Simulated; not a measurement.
**Al4W: a trial structure relaxed**

Aim: relax Al4W from this start, structure listed in a database for this formula (Cm, No. 8), and see where it ends.

Program: an electronic-structure code. Level of theory: DFT PBE, scalar-relativistic, plane waves, PAW. These are calculated values, not measurements.

**1. The starting structure**

It takes space group Cm (No. 8, monoclinic). Conventional cell: a = 5.238 Å, b = 17.684 Å, c = 5.199 Å, α = 90.00°, β = 99.70°, γ = 90.00°. Al (site symmetry m) has 7 Al at 2.67 to 3.00 Å and 4 W at 2.69 to 2.82 Å as nearest neighbours. Al (site symmetry m) has 9 Al at 2.64 to 3.16 Å and 4 W at 2.68 to 2.81 Å as nearest neighbours. Al (site symmetry 1) is surrounded by 2 W at 2.54 to 2.55 Å and 6 Al at 2.72 to 2.85 Å. Around Al (site symmetry 1) lie 3 W at 2.63 to 2.73 Å and 8 Al at 2.64 to 3.08 Å. Al (site symmetry 1) is surrounded by 3 W at 2.66 to 2.74 Å and 10 Al at 2.67 to 3.32 Å. Around Al (site symmetry 1) lie 8 Al at 2.66 to 2.94 Å and 2 W at 2.73 to 2.79 Å. Al (site symmetry 1) has 8 Al at 2.62 to 2.85 Å and 2 W at 2.70 to 2.77 Å as nearest neighbours. Around W (site symmetry m) lie 10 Al at 2.55 to 2.81 Å. Only part of the 9 independent sites is listed.

As a file:

```xyz
15
Lattice="2.6188 -8.8419 0.0000 2.6188 8.8419 0.0000 -0.8758 0.0000 5.1243" Properties=species:S:1:pos:R:3 pbc="T T T"
Al    4.0429    0.0000    2.4905
Al    1.8529    0.0000    4.3438
Al    1.5298    1.3614    1.5924
Al    1.5298   -1.3614    1.5924
Al    0.2813    2.0911    4.0181
Al    0.2813   -2.0911    4.0181
Al    4.1482    2.2033    0.9923
Al    4.1482   -2.2033    0.9923
Al    1.2473    4.1415    2.1503
Al    1.2473   -4.1415    2.1503
Al    1.6842   -4.4162    4.7576
Al    1.6842    4.4162    4.7576
W     0.0441    0.0000    0.0350
W     2.9237    2.4150    3.4333
W     2.9237   -2.4150    3.4333
```

**2. Probe: one point at the start**

Contents of input.yaml:

```yaml
crystal:
  lattice:
    - [2.6188421338, -8.8418526535, 0.0]
    - [2.6188421338, 8.8418526535, 0.0]
    - [-0.875774481, 0.0, 5.1242561015]
  atoms:
    - { symbol: Al, position: [0.85314796, 0.85314796, 0.48601672] }
    - { symbol: Al, position: [0.49551232, 0.49551232, 0.84769857] }
    - { symbol: Al, position: [0.26704419, 0.42101877, 0.31074862] }
    - { symbol: Al, position: [0.42101877, 0.26704419, 0.31074862] }
    - { symbol: Al, position: [0.0665712, 0.30307152, 0.784129] }
    - { symbol: Al, position: [0.30307152, 0.0665712, 0.784129] }
    - { symbol: Al, position: [0.69976736, 0.9489604, 0.19364318] }
    - { symbol: Al, position: [0.9489604, 0.69976736, 0.19364318] }
    - { symbol: Al, position: [0.07410418, 0.54249637, 0.41963281] }
    - { symbol: Al, position: [0.54249637, 0.07410418, 0.41963281] }
    - { symbol: Al, position: [0.72653751, 0.22706686, 0.92843811] }
    - { symbol: Al, position: [0.22706686, 0.72653751, 0.92843811] }
    - { symbol: W, position: [0.0095602, 0.0095602, 0.00682451] }
    - { symbol: W, position: [0.53366471, 0.80679383, 0.67000999] }
    - { symbol: W, position: [0.80679383, 0.53366471, 0.67000999] }
basis:
  ecutwfc: 420
kpoints:
  mp_grid: { grid: [4, 4, 4] }
hamiltonian:
  xc: pbe
scf:
  occupations: { method: gaussian, width: 0.1 }
  lower_state_search: "off"
output:
  forces: true
  stress: true
  eigenvalues: true
```

Command:

```bash
$ dft run input.yaml --threads 4 --pin off --max-ram 8192MiB --backend cpu --events-out ev --progress --plain --runs-dir out
```

Standard output (excerpt; [...] marks lines left out):

```text
[...]
SCF converged after 6 iterations
Free energy (F): -37606.657852 eV
[...]
E sigma→0 (E₀):  -37606.642929 eV
Entropy (-TS):   -0.029845 eV (-1.990 meV/atom)
Fermi energy:    10.654630 eV
[...]
--- Forces (eV/Å), atoms counted from 1 ---
  atom   1  Al     0.02065154     0.00000000    -0.00105697
  atom   2  Al    -0.00897976     0.00000000    -0.03856293
  atom   3  Al    -0.01003962     0.02514666    -0.00924219
  atom   4  Al    -0.01003962    -0.02514666    -0.00924219
  atom   5  Al     0.02643144     0.07305213    -0.01458931
  atom   6  Al     0.02643144    -0.07305213    -0.01458931
  atom   7  Al    -0.03176260     0.04851048     0.03849238
  atom   8  Al    -0.03176260    -0.04851048     0.03849238
[...]
--- Stress (GPa, compression-positive) ---
        3.059818       0.000000      -0.179709
        0.000000       3.046941       0.000000
       -0.179709       0.000000       2.625585
  P = ⅓ Tr σ = 2.9108 GPa (29.108 kbar)
--- Band table (eV; the first three rows and the last of 24) ---
[...]
```

Wall time 4.5 s (4 threads of Intel Xeon at 2.80GHz (Skylake/Cascade Lake), shared host); peak memory 0.79 GiB.

From the probe: pressure 2.9 GPa, largest force 0.11 eV/Å, gap on this mesh none (metal). By this gap the next run takes a mesh of 8×8×8.

(Continued in part 2 of 3.)
